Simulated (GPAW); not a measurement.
AlFe3B:

```
Fe Al B
1.0
     3.82232    0.00000    0.00000
     0.00000    3.82232    0.00000
     0.00000    0.00000    3.82232
Fe Al B
3 1 1
Direct
  0.00000 0.00000 0.50000
  0.00000 0.50000 0.00000
  0.50000 0.00000 0.00000
  0.50000 0.50000 0.50000
  0.00000 0.00000 0.00000
```

The cell comes from a database or a generator and needn't be the stable form of this composition.

Base run:

```yaml
Program: GPAW 26.7.0
Functional: PBEsol
Potentials_or_basis: PAW data sets generated in the run's folder for this functional
Cutoff: 800 eV
Basis: pw
k_mesh: 7 × 7 × 7
Occupations: fermi-dirac, width 0.05 eV
Spin: collinear spin, ferromagnetic start
Starting_moments: "[3.0, 3.0, 3.0, 0.0, 0.0] μB"
Hubbard_terms: Fe d U = 8 eV
```

Its results: pressure 42.1 GPa; net moment 9.26 μB per cell; site moments Fe +3.31; Al -0.16; B -0.06 μB.

The run is repeated on the same cell with these changes: hubbard terms from Fe d U = 8 eV to Fe d U = 1 eV. What comes out?

Pressure -1.6 GPa; net moment 5.05 μB per cell; site moments Fe +1.85; Al -0.10; B -0.07 μB.

Caveats: the U is typed as a test and isn't derived for this compound; the pressure on the cell as given is tens of GPa (some runs).

Timing: of two timed runs behind this (PBEsol+U band structure; inputs of 5 atoms), the shorter took 3.6 min of wall time and the longer 4.1 min, on one thread of Arm Neoverse V2. The hosts were shared, so the times are rough.
